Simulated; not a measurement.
# Be2ZnBr6: from a guess to a relaxed structure, part 2 of 4

Where does this trial cell of Be2ZnBr6 go when cell and atoms are let free?

DFT PBE, scalar-relativistic, plane waves, PAW. The steps go on from the part before.

### Step 3. Rough relaxation on the coarse mesh

input.yaml reads:

```yaml
crystal:
  lattice:
    - [0.0, 4.8200246, 4.8200246]
    - [4.8200246, 0.0, 4.8200246]
    - [4.8200246, 4.8200246, 0.0]
  atoms:
    - { symbol: Be, position: [0.75, 0.75, 0.75] }
    - { symbol: Be, position: [0.25, 0.25, 0.25] }
    - { symbol: Zn, position: [0.0, 0.0, 0.0] }
    - { symbol: Br, position: [0.75834119, 0.24165881, 0.75834119] }
    - { symbol: Br, position: [0.24165881, 0.24165881, 0.75834119] }
    - { symbol: Br, position: [0.75834119, 0.75834119, 0.24165881] }
    - { symbol: Br, position: [0.24165881, 0.75834119, 0.24165881] }
    - { symbol: Br, position: [0.24165881, 0.75834119, 0.75834119] }
    - { symbol: Br, position: [0.75834119, 0.24165881, 0.24165881] }
basis:
  ecutwfc: 420
kpoints:
  mp_grid: { grid: [4, 4, 4] }
hamiltonian:
  xc: pbe
scf:
  occupations: { method: gaussian, width: 0.1 }
  lower_state_search: "off"
output:
  forces: true
  stress: true
  eigenvalues: true
relax:
  adjacent_minimum: "off"
  f_tol: 0.04
  max_steps: 70
  cell: { stress_tol: 0.4 }
```

Run with:

```console
> dft run input.yaml --threads 1 --pin off --max-ram 2048MiB --backend cpu --events-out ev --progress --plain --runs-dir out
```

Log:

```text
Warning: RAYON_NUM_THREADS=1 ignored (pool sized by the plan → 1); use --threads N
Engine: dft, aarch64-unknown-linux-gnu
Pseudopotentials: kind: paw
Pseudopotential: Be, paw, valence charge 2, recommended cutoff 420 eV (normal), Be.paw
Pseudopotential: Zn, paw, valence charge 12, recommended cutoff 420 eV (normal), Zn.paw
Pseudopotential: Br, paw, valence charge 7, recommended cutoff 420 eV (normal), Br.paw
Functional definition: PBE
  parameter kappa = 0.804
  parameter beta = 0.06672455060314922
  exchange = pbe_x(kappa = kappa, mu = beta*pi^2/3)
  correlation = pbe_c(beta = beta)
Crystal: 9 atoms, lattice volume = 223.964 Å³
Basis set: ecut = 420 eV, 4381 PW (Γ), exchange–correlation on 96×96×96 points (8 copies of the dense FFT grid, shifted against one another)
Bands: 38, of which v1, the nominal top of the filled ones, is band 29 counted from 1 (28 counted from 0)
Symmetry: 48 space group operations
Space group: Fm-3m (ITA 225), of the structure as read, at distance tolerance 6.1e-5 Å
k-points: 8 of 64
Non-local potential: Be, projectors of the file, l = 0: 2, l = 1: 2, l = 2: 1
Non-local potential: Zn, projectors of the file, l = 0: 2, l = 1: 2, l = 2: 3, l = 3: 1
Non-local potential: Br, projectors of the file, l = 0: 2, l = 1: 2, l = 2: 2
PAW form: soft (Blöchl's): semilocal exchange-correlation on the pseudo side does not see the compensation charge
PAW one-centre angular grid: Be, 110 points (default); XC on 64 Gauss nodes
PAW one-centre angular grid: Zn, 590 points (default); XC on 64 Gauss nodes
PAW one-centre angular grid: Br, 110 points (default); XC on 64 Gauss nodes
Initial density: superposition of atomic densities (neutral atoms: chi_scale 0, normalization atom), corrected by the library's trained network
Initial wavefunctions: pseudopotential atomic-orbital guess
Functional: x = pbe(κ = 0.804, μ = 0.2195149727645171), c = pbe(β = 0.06672455060314922)
SCF iter   1: F=—  HF=-20198.743256 eV  |F-HF|=—  |Δ(HF+E_count)|=         —  Δρ=5.71e-3  dr2=2.06e-1  ethr=1.77e-3  ⟨swp⟩=10.6  Hψ=1633  notcnv=0  defer=5
preconditioner: auto → Kerker (q_TF=auto, 2.178 Å⁻¹)  [metal: Δε(μ)=0.064 eV  Ē_g=8.655 eV  σ=0.100 eV  W_gap=0.34  n_scr=50 (ndim 8)  ℏωp=18.9 eV  f_vac=0.000  D(μ)=11.32/eV (n_scr^D=112)]
SCF iter   2: F=—  HF=-20198.723119 eV  |F-HF|=—  |Δ(HF+E_count)|=   2.01e-2  Δρ=2.90e-3  dr2=6.16e-2  ethr=3.55e-4  ⟨swp⟩=1.0  Hψ=368  notcnv=0  defer=6
SCF iter   3: F=—  HF=-20198.718434 eV  |F-HF|=—  |Δ(HF+E_count)|=   4.68e-3  Δρ=1.77e-3  dr2=7.43e-3  ethr=1.06e-4  ⟨swp⟩=2.0  Hψ=386  notcnv=0  defer=6
SCF iter   4: F=—  HF=-20198.716407 eV  |F-HF|=—  |Δ(HF+E_count)|=   2.03e-3  Δρ=5.78e-4  dr2=6.85e-4  ethr=1.28e-5  ⟨swp⟩=2.0  Hψ=459  notcnv=0  defer=6
SCF iter   5: F=—  HF=-20198.716354 eV  |F-HF|=—  |Δ(HF+E_count)|=   5.24e-5  Δρ=3.09e-4  dr2=3.29e-4  ethr=1.18e-6  ⟨swp⟩=2.8  Hψ=593  notcnv=0  defer=5
SCF iter   6: F=—  HF=-20198.716326 eV  |F-HF|=—  |Δ(HF+E_count)|=   2.78e-5  Δρ=1.17e-4  dr2=3.50e-5  ethr=5.67e-7  ⟨swp⟩=1.6  Hψ=308  notcnv=0  defer=5
SCF iter   7: F=—  HF=-20198.716184 eV  |F-HF|=—  |Δ(HF+E_count)|=   1.43e-4  Δρ=1.65e-5  dr2=6.94e-7  ethr=6.03e-8  ⟨swp⟩=1.6  Hψ=331  notcnv=0  defer=5
SCF iter   8: F=—  HF=-20198.716184 eV  |F-HF|=—  |Δ(HF+E_count)|=   3.09e-7  Δρ=6.80e-6  dr2=1.81e-7  ethr=1.72e-10  ⟨swp⟩=11.5  Hψ=1614  notcnv=0
SCF iter   9: F=-20198.716184 eV  HF=-20198.716184 eV  |F-HF|=8.16e-9  |Δ(HF+E_count)|=   1.92e-8  Δρ=1.61e-6  dr2=1.31e-8  ethr=1.72e-10  ⟨swp⟩=4.2  Hψ=1022  notcnv=0
SCF 1 converged in 9 iterations: F = -20198.716184 eV  dr2 = 1.31e-8
relax step   1: F+E_penalty+E_count = -20198.71618399 eV  Δ(F+E_penalty+E_count) = +0.000e0 eV  max|allowed force component| = 2.188e0 eV/Å  Δτ_max = 0.0000 Å  P = +5.408 GPa  Ω = 223.964 Å³  (9 SCF iters, dr2 threshold 1.00e-7 eV, accepted)
Crystal: 9 atoms, lattice volume = 214.194 Å³
Basis set: ecut = 420 eV, 4279 PW (Γ), exchange–correlation on 96×96×96 points (8 copies of the dense FFT grid, shifted against one another)
Initial density: handed on by an earlier stage of this run
Initial wavefunctions: those handed on with the density
iter 1 solved again at ethr=3.85e-4 eV; its pass at ethr=3.10e-3 eV (dr2=2.23e-1 eV) is discarded
SCF iter   1: F=—  HF=-20199.433518 eV  |F-HF|=—  |Δ(HF+E_count)|=         —  Δρ=1.01e-2  dr2=2.22e-1  ethr=3.85e-4  ⟨swp⟩=1.5  Hψ=1759  notcnv=0
preconditioner: auto → Kerker (q_TF=auto, 2.194 Å⁻¹)  [metal: Δε(μ)=0.064 eV  Ē_g=8.433 eV  σ=0.100 eV  W_gap=0.32  n_scr=50 (ndim 8)  ℏωp=19.3 eV  f_vac=0.000  D(μ)=10.66/eV (n_scr^D=112)]
SCF iter   2: F=—  HF=-20199.400032 eV  |F-HF|=—  |Δ(HF+E_count)|=   3.35e-2  Δρ=3.71e-3  dr2=5.86e-2  ethr=3.83e-4  ⟨swp⟩=2.0  Hψ=398  notcnv=0
SCF iter   3: F=—  HF=-20199.388346 eV  |F-HF|=—  |Δ(HF+E_count)|=   1.17e-2  Δρ=2.68e-3  dr2=2.29e-2  ethr=1.01e-4  ⟨swp⟩=2.0  Hψ=408  notcnv=0
SCF iter   4: F=—  HF=-20199.383749 eV  |F-HF|=—  |Δ(HF+E_count)|=   4.60e-3  Δρ=9.02e-4  dr2=2.49e-3  ethr=3.95e-5  ⟨swp⟩=2.1  Hψ=458  notcnv=0
SCF iter   5: F=—  HF=-20199.383848 eV  |F-HF|=—  |Δ(HF+E_count)|=   9.93e-5  Δρ=3.22e-4  dr2=3.08e-4  ethr=4.29e-6  ⟨swp⟩=2.9  Hψ=624  notcnv=0
SCF iter   6: F=—  HF=-20199.383731 eV  |F-HF|=—  |Δ(HF+E_count)|=   1.17e-4  Δρ=5.84e-5  dr2=6.78e-6  ethr=5.30e-7  ⟨swp⟩=2.0  Hψ=475  notcnv=0
SCF iter   7: F=-20199.383738 eV  HF=-20199.383738 eV  |F-HF|=6.12e-7  |Δ(HF+E_count)|=   7.07e-6  Δρ=1.52e-5  dr2=7.01e-7  ethr=1.55e-9  ⟨swp⟩=10.2  Hψ=1610  notcnv=0
SCF 2 converged in 7 iterations: F = -20199.383738 eV  dr2 = 7.01e-7
relax step   2: F+E_penalty+E_count = -20199.38373847 eV  Δ(F+E_penalty+E_count) = -6.676e-1 eV  max|allowed force component| = 5.615e-1 eV/Å  Δτ_max = 0.1947 Å  P = +2.753 GPa  Ω = 214.194 Å³  energy of the carried Pulay correction = +1.835e-3 eV  (7 SCF iters, dr2 threshold 9.00e-7 eV, accepted)
Crystal: 9 atoms, lattice volume = 229.998 Å³
Basis set: ecut = 420 eV, 4573 PW (Γ), exchange–correlation on 96×96×96 points (8 copies of the dense FFT grid, shifted against one another)
iter 1 solved again at ethr=1.95e-4 eV; its pass at ethr=3.10e-3 eV (dr2=1.13e-1 eV) is discarded
SCF iter   1: F=—  HF=-20199.659869 eV  |F-HF|=—  |Δ(HF+E_count)|=         —  Δρ=5.01e-3  dr2=1.12e-1  ethr=1.95e-4  ⟨swp⟩=2.5  Hψ=1846  notcnv=0
preconditioner: auto → Kerker (q_TF=auto, 2.169 Å⁻¹)  [metal: Δε(μ)=0.007 eV  Ē_g=8.113 eV  σ=0.100 eV  W_gap=0.04  n_scr=50 (ndim 8)  ℏωp=18.6 eV  f_vac=0.000  D(μ)=12.91/eV (n_scr^D=136)]
SCF iter   2: F=—  HF=-20199.641192 eV  |F-HF|=—  |Δ(HF+E_count)|=   1.87e-2  Δρ=1.73e-3  dr2=3.30e-2  ethr=1.94e-4  ⟨swp⟩=2.0  Hψ=353  notcnv=0
SCF iter   3: F=—  HF=-20199.634669 eV  |F-HF|=—  |Δ(HF+E_count)|=   6.52e-3  Δρ=1.37e-3  dr2=1.11e-2  ethr=5.69e-5  ⟨swp⟩=2.1  Hψ=434  notcnv=0
SCF iter   4: F=—  HF=-20199.632442 eV  |F-HF|=—  |Δ(HF+E_count)|=   2.23e-3  Δρ=5.22e-4  dr2=9.74e-4  ethr=1.91e-5  ⟨swp⟩=2.0  Hψ=471  notcnv=0
SCF iter   5: F=—  HF=-20199.632558 eV  |F-HF|=—  |Δ(HF+E_count)|=   1.16e-4  Δρ=1.29e-4  dr2=9.85e-5  ethr=1.68e-6  ⟨swp⟩=2.5  Hψ=511  notcnv=0
SCF iter   6: F=—  HF=-20199.632428 eV  |F-HF|=—  |Δ(HF+E_count)|=   1.30e-4  Δρ=4.52e-5  dr2=9.29e-6  ethr=1.70e-7  ⟨swp⟩=2.0  Hψ=472  notcnv=0
SCF iter   7: F=-20199.632430 eV  HF=-20199.632430 eV  |F-HF|=2.37e-7  |Δ(HF+E_count)|=   1.66e-6  Δρ=1.53e-5  dr2=8.62e-7  ethr=1.55e-9  ⟨swp⟩=9.0  Hψ=1538  notcnv=0
SCF 3 converged in 7 iterations: F = -20199.632430 eV  dr2 = 8.62e-7
relax step   3: F+E_penalty+E_count = -20199.63243013 eV  Δ(F+E_penalty+E_count) = -2.487e-1 eV  max|allowed force component| = 6.855e-2 eV/Å  Δτ_max = 0.0659 Å  P = +0.747 GPa  Ω = 229.998 Å³  energy of the carried Pulay correction = -1.094e-3 eV  (7 SCF iters, dr2 threshold 9.00e-7 eV, accepted)
Crystal: 9 atoms, lattice volume = 233.204 Å³
iter 1 solved again at ethr=4.20e-6 eV; its pass at ethr=3.10e-3 eV (dr2=2.44e-3 eV) is discarded
SCF iter   1: F=—  HF=-20199.642121 eV  |F-HF|=—  |Δ(HF+E_count)|=         —  Δρ=6.17e-4  dr2=2.46e-3  ethr=4.20e-6  ⟨swp⟩=2.0  Hψ=1481  notcnv=0
preconditioner: auto → Kerker (q_TF=auto, 2.164 Å⁻¹)  [metal: Δε(μ)=0.003 eV  Ē_g=8.075 eV  σ=0.100 eV  W_gap=0.02  n_scr=50 (ndim 8)  ℏωp=18.5 eV  f_vac=0.000  D(μ)=13.35/eV (n_scr^D=136)]
SCF iter   2: F=—  HF=-20199.641729 eV  |F-HF|=—  |Δ(HF+E_count)|=   3.91e-4  Δρ=2.60e-4  dr2=6.79e-4  ethr=4.20e-6  ⟨swp⟩=2.0  Hψ=353  notcnv=0
SCF iter   3: F=—  HF=-20199.641429 eV  |F-HF|=—  |Δ(HF+E_count)|=   3.00e-4  Δρ=1.78e-4  dr2=2.47e-4  ethr=1.17e-6  ⟨swp⟩=2.2  Hψ=428  notcnv=0
SCF iter   4: F=—  HF=-20199.641380 eV  |F-HF|=—  |Δ(HF+E_count)|=   4.95e-5  Δρ=6.90e-5  dr2=1.44e-5  ethr=4.26e-7  ⟨swp⟩=2.0  Hψ=489  notcnv=0
SCF iter   5: F=—  HF=-20199.641382 eV  |F-HF|=—  |Δ(HF+E_count)|=   2.35e-6  Δρ=1.87e-5  dr2=2.28e-6  ethr=2.48e-8  ⟨swp⟩=2.6  Hψ=538  notcnv=0
SCF iter   6: F=-20199.641382 eV  HF=-20199.641382 eV  |F-HF|=1.59e-8  |Δ(HF+E_count)|=   3.79e-7  Δρ=6.84e-6  dr2=2.04e-7  ethr=1.55e-9  ⟨swp⟩=7.0  Hψ=1392  notcnv=0
SCF 4 converged in 6 iterations: F = -20199.641382 eV  dr2 = 2.04e-7
relax step   4: F+E_penalty+E_count = -20199.64138241 eV  Δ(F+E_penalty+E_count) = -8.952e-3 eV  max|allowed force component| = 4.912e-2 eV/Å  Δτ_max = 0.0029 Å  P = +0.312 GPa  Ω = 233.204 Å³  energy of the carried Pulay correction = -1.664e-3 eV  (6 SCF iters, dr2 threshold 9.00e-7 eV, accepted)
Crystal: 9 atoms, lattice volume = 235.264 Å³
Basis set: ecut = 420 eV, 4645 PW (Γ), exchange–correlation on 96×96×96 points (8 copies of the dense FFT grid, shifted against one another)
iter 1 solved again at ethr=1.39e-6 eV; its pass at ethr=3.10e-3 eV (dr2=8.08e-4 eV) is discarded
SCF iter   1: F=—  HF=-20199.643555 eV  |F-HF|=—  |Δ(HF+E_count)|=         —  Δρ=3.13e-4  dr2=8.06e-4  ethr=1.39e-6  ⟨swp⟩=2.0  Hψ=1468  notcnv=0
preconditioner: auto → Kerker (q_TF=auto, 2.160 Å⁻¹)  [metal: Δε(μ)=0.007 eV  Ē_g=8.040 eV  σ=0.100 eV  W_gap=0.04  n_scr=50 (ndim 8)  ℏωp=18.4 eV  f_vac=0.000  D(μ)=13.45/eV (n_scr^D=136)]
SCF iter   2: F=—  HF=-20199.643431 eV  |F-HF|=—  |Δ(HF+E_count)|=   1.24e-4  Δρ=1.76e-4  dr2=2.37e-4  ethr=1.39e-6  ⟨swp⟩=2.0  Hψ=344  notcnv=0
SCF iter   3: F=—  HF=-20199.643393 eV  |F-HF|=—  |Δ(HF+E_count)|=   3.73e-5  Δρ=1.12e-4  dr2=7.64e-5  ethr=4.09e-7  ⟨swp⟩=2.1  Hψ=423  notcnv=0
SCF iter   4: F=—  HF=-20199.643206 eV  |F-HF|=—  |Δ(HF+E_count)|=   1.88e-4  Δρ=3.22e-5  dr2=2.96e-6  ethr=1.32e-7  ⟨swp⟩=2.0  Hψ=489  notcnv=0
SCF iter   5: F=—  HF=-20199.643207 eV  |F-HF|=—  |Δ(HF+E_count)|=   6.64e-7  Δρ=7.64e-6  dr2=4.25e-7  ethr=5.11e-9  ⟨swp⟩=2.2  Hψ=500  notcnv=0
SCF iter   6: F=-20199.643207 eV  HF=-20199.643207 eV  |F-HF|=2.72e-8  |Δ(HF+E_count)|=   7.30e-8  Δρ=4.64e-6  dr2=9.91e-8  ethr=2.60e-10  ⟨swp⟩=6.2  Hψ=1269  notcnv=0
SCF 5 converged in 6 iterations: F = -20199.643207 eV  dr2 = 9.91e-8
relax step   5: F+E_penalty+E_count = -20199.64320669 eV  Δ(F+E_penalty+E_count) = -1.824e-3 eV  max|allowed force component| = 2.851e-3 eV/Å  Δτ_max = 0.0016 Å  P = -0.004 GPa  Ω = 235.264 Å³  energy of the carried Pulay correction = -2.026e-3 eV  (6 SCF iters, dr2 threshold 1.51e-7 eV, accepted)
Initial wavefunctions: pseudopotential atomic-orbital guess (no wavefunctions were taken with the density)
iter 1 solved again at ethr=2.80e-6 eV; its pass at ethr=3.10e-3 eV (dr2=1.62e-3 eV) is discarded
SCF iter   1: F=—  HF=-20199.643774 eV  |F-HF|=—  |Δ(HF+E_count)|=         —  Δρ=1.85e-4  dr2=2.85e-6  ethr=2.80e-6  ⟨swp⟩=3.1  Hψ=2364  notcnv=0
eigensolver tolerance schedule: the retry pair's looser diagonalisation over-reported the residual by 567.94 of it (diagonalisation noise at 1.05 of the residual, at the tolerance the schedule requests for it); recorded, not acted on — ethr = c·dr2/N_el stays at c = 1.0e-1
preconditioner: auto → Kerker (q_TF=auto, 2.160 Å⁻¹)  [metal: Δε(μ)=0.010 eV  Ē_g=8.047 eV  σ=0.100 eV  W_gap=0.05  n_scr=50 (ndim 8)  ℏωp=18.4 eV  f_vac=0.000  D(μ)=13.40/eV (n_scr^D=136)]
SCF iter   2: F=—  HF=-20199.644523 eV  |F-HF|=—  |Δ(HF+E_count)|=   7.48e-4  Δρ=1.02e-4  dr2=3.08e-6  ethr=4.92e-9  ⟨swp⟩=2.6  Hψ=551  notcnv=0
SCF iter   3: F=—  HF=-20199.644798 eV  |F-HF|=—  |Δ(HF+E_count)|=   2.75e-4  Δρ=3.21e-5  dr2=1.30e-7  ethr=4.92e-9  ⟨swp⟩=2.0  Hψ=353  notcnv=0
SCF iter   4: F=—  HF=-20199.644834 eV  |F-HF|=—  |Δ(HF+E_count)|=   3.59e-5  Δρ=2.62e-6  dr2=1.96e-8  ethr=2.23e-10  ⟨swp⟩=3.0  Hψ=522  notcnv=0
iter 5 did not close the SCF: its close was put off for the readings that it lacked (scf_convergence_deferred on its scf_iter line)
SCF iter   5: F=-20199.644834 eV  HF=-20199.644834 eV  |F-HF|=7.27e-9  |Δ(HF+E_count)|=   2.54e-8  Δρ=1.37e-6  dr2=5.05e-9  ethr=3.37e-11  ⟨swp⟩=2.6  Hψ=413  notcnv=0
SCF iter   6: F=-20199.644834 eV  HF=-20199.644834 eV  |F-HF|=1.55e-9  |Δ(HF+E_count)|=   6.61e-9  Δρ=5.20e-7  dr2=1.27e-9  ethr=8.71e-12  ⟨swp⟩=3.6  Hψ=1254  notcnv=0
SCF 6 converged in 6 iterations: F = -20199.644834 eV  dr2 = 1.27e-9
relax step   6: F+E_penalty+E_count = -20199.64483400 eV  Δ(F+E_penalty+E_count) = -1.627e-3 eV  max|allowed force component| = 3.217e-3 eV/Å  Δτ_max = 0.0000 Å  P = -0.011 GPa  Ω = 235.264 Å³  stress off target by 1.09e-2 GPa  SCF on the basis re-selected at this cell (its energy is not comparable with the rows above)  (6 SCF iters)
basis re-selected at this cell: Δ(F+E_penalty+E_count) = -1.627e-3 eV, ΔP = -0.007 GPa vs the last step (what re-selecting the basis moved, of the pressure what is left beyond the Pulay correction that the steps carried, after the strain that the cell walked since its last selection, with what the two solves' SCF thresholds leave and, on support functions, any second-order correction that the steps lacked; it is no measure of the basis error at this ecutwfc). This SCF's stress stands 1.09e-2 GPa from its target on what of the cell is left free (relax.cell.stress_tol is 4.00e-1 GPa) and its largest allowed force component is 3.22e-3 eV/Å (relax.f_tol is 4.00e-2 eV/Å): within both
SCF converged after 6 iterations
Free energy (F): -20199.644834 eV
Harris-Foulkes:  -20199.644834 eV  (|F-HF|=1.55e-9)
Internal energy: -20199.577817 eV  (E = F + TS)
E sigma→0 (E₀):  -20199.611326 eV
Entropy (-TS):   -0.067017 eV (-7.446 meV/atom)
Fermi energy:    3.231926 eV
--- Per-component energies (eV) ---
  E_band       = -110.398471
  E_kinetic    = 949.095988
  E_local      = -3976.994969  (includes V_loc(G=0)·N_el)
  E_nonlocal   = 1047.128114
  E_hartree    = 1519.975151
  E_xc         = -1749.470657
  E_vxc        = -697.024539  (∫ρ·V_xc dr)
  E_paw        = -15428.699122  (= ΣΔE_a)
  E_vpaw       = -472.554290  (= ΣTr[D̂ρ^β])
  E_aug_tail   = -0.000352  (compensation charges beyond the density's cutoff)
  E_ewald      = -2560.611971
  E_smearing   = -0.067017  (= −TS)
  E_closure    = 0.000000  (closes the sum)
  Σ components = -20199.644834   (vs F -20199.644834, Δ=0.00e0)
--- Forces (eV/Å), atoms counted from 1 ---
  atom   1  Be    -0.00000000    -0.00000000    -0.00000000
  atom   2  Be     0.00000000     0.00000000     0.00000000
  atom   3  Zn     0.00000000    -0.00000000    -0.00000000
  atom   4  Br     0.00000000     0.00321744    -0.00000000
  atom   5  Br    -0.00000000    -0.00000000    -0.00321744
  atom   6  Br     0.00000000     0.00000000     0.00321744
  atom   7  Br     0.00000000    -0.00321744    -0.00000000
  atom   8  Br     0.00321744     0.00000000     0.00000000
  atom   9  Br    -0.00321744    -0.00000000    -0.00000000
  max |Σ_I F_I| component: 5.35e-18 eV/Å
--- Stress (GPa, compression-positive) ---
       -0.010879      -0.000000      -0.000000
       -0.000000      -0.010879      -0.000000
       -0.000000      -0.000000      -0.010879
  P = ⅓ Tr σ = -0.0109 GPa (-0.109 kbar)
--- Band table (eV; the first three rows and the last of 8) ---
  k-point 0: bands = ["-11.4871", "-10.5741", "-10.5741", "-10.5741", "-10.2159", "-10.2159", "-2.7672", "-2.7672", "-2.6869", "-2.6869", "-2.6869", "-2.4322", "-0.5351", "-0.5351", "-0.5351", "-0.1889", "-0.1889", "-0.1889", "2.0125", "2.0582", "2.1121", "2.1121", "2.1121", "2.6908", "2.6908", "2.6908", "3.2639", "3.2639", "3.2639", "3.3011", "3.3011", "6.4940", "7.3726", "7.3726", "7.3726", "7.4889", "7.4889", "7.4889"]
  k-point 1: bands = ["-11.3727", "-10.7283", "-10.5275", "-10.5275", "-10.2738", "-10.2738", "-2.8018", "-2.8018", "-2.6852", "-2.6763", "-2.6763", "-2.1190", "-0.7423", "-0.2245", "-0.1748", "-0.1748", "0.0347", "0.0347", "1.3591", "1.7826", "1.7826", "2.2553", "2.4747", "2.4747", "2.6185", "2.8313", "2.8313", "3.0250", "3.0646", "3.2276", "3.2276", "6.5619", "6.7282", "7.1895", "7.1895", "7.2584", "7.3046", "7.3046"]
  k-point 2: bands = ["-11.1135", "-11.0263", "-10.4225", "-10.4225", "-10.3901", "-10.3901", "-2.8322", "-2.8322", "-2.6844", "-2.6655", "-2.6655", "-1.7011", "-0.9714", "0.1180", "0.2572", "0.2572", "0.2703", "0.5797", "0.5797", "1.2441", "1.2441", "1.7195", "1.7195", "2.6048", "2.6607", "2.8272", "2.8272", "3.1400", "3.1400", "3.5064", "3.5090", "5.7405", "5.7684", "7.0946", "7.0946", "7.1199", "7.1199", "8.0087"]
  k-point 7: bands = ["-11.0019", "-10.9242", "-10.6194", "-10.6194", "-10.3316", "-10.3119", "-2.8996", "-2.8134", "-2.6752", "-2.6752", "-2.6554", "-1.3071", "-0.3586", "-0.3586", "-0.0843", "0.2873", "0.2873", "1.0431", "1.0431", "1.1629", "1.3626", "1.4284", "1.6211", "2.1662", "2.1662", "2.6167", "2.6766", "2.6766", "2.9948", "3.8713", "3.8713", "6.1412", "6.2144", "6.2667", "6.2688", "6.7642", "6.7642", "8.6706"]
--- Relaxed structure (5 steps of the walk, 5 accepted, 1 SCFs on fresh bases) ---
  F+E_penalty+E_count = -20199.64483400 eV   max|allowed force component| = 3.217e-3 eV/Å   (the final SCF, on the basis selected at the relaxed cell)
  cell:  # Å, volume = 235.2644 Å³
    - [1.700580428561526e-33, 4.899766756587399, 4.899766756587399]
    - [4.899766756587399, -7.018874987896299e-33, 4.899766756587399]
    - [4.899766756587399, 4.899766756587399, 1.6114114054032307e-33]
  atoms:
    - { symbol: Be, position: [0.75, 0.75, 0.75] }
    - { symbol: Be, position: [0.25, 0.25, 0.25] }
    - { symbol: Zn, position: [-2.079418173527222e-18, -1.7495104825349047e-18, 1.7495104825349216e-18] }
    - { symbol: Br, position: [0.7451053724979095, 0.25489462750209047, 0.7451053724979095] }
    - { symbol: Br, position: [0.2548946275020906, 0.2548946275020906, 0.7451053724979094] }
    - { symbol: Br, position: [0.7451053724979095, 0.7451053724979095, 0.25489462750209047] }
    - { symbol: Br, position: [0.2548946275020906, 0.7451053724979094, 0.2548946275020906] }
    - { symbol: Br, position: [0.25489462750209047, 0.7451053724979095, 0.7451053724979095] }
    - { symbol: Br, position: [0.7451053724979094, 0.2548946275020906, 0.2548946275020906] }
```

Wall time 35 s (1 thread of Arm Neoverse V1, shared host); peak memory 0.48 GiB.

The steps of the relaxation:

```csv
step,E - E(step 1) (eV/cell),largest force component (eV/Å),pressure (GPa),volume (Å³)
1,0.0000,2.1875,5.41,223.96
2,-0.6676,0.5615,2.75,214.19
3,-0.9162,0.0685,0.75,230.00
4,-0.9252,0.0491,0.31,233.20
5,-0.9270,0.0029,0.00,235.26
6,-0.9286,0.0032,-0.01,235.26
```

Step 1 is the start. Step 6 repeats the geometry before it on a plane-wave basis chosen anew for that cell, so its energy need not be comparable with the rows above.

Lengths and angles in the start's conventional setting:

|  | before | after | change |
| --- | --- | --- | --- |
| a (Å) | 9.640 | 9.800 | +1.7 % |
| b (Å) | 9.640 | 9.800 | +1.7 % |
| c (Å) | 9.640 | 9.800 | +1.7 % |
| volume (Å³/atom) | 24.88 | 26.14 | +5.0 % |
| shortest distance (Å) | 2.330 | 2.498 | +7.2 % |
| space group (0.01 Å) | Fm-3m | Fm-3m | same |

The run keeps the 48 symmetry operations of the start, so it could not have lowered the symmetry.

(Part 2 of 4 ends here.)
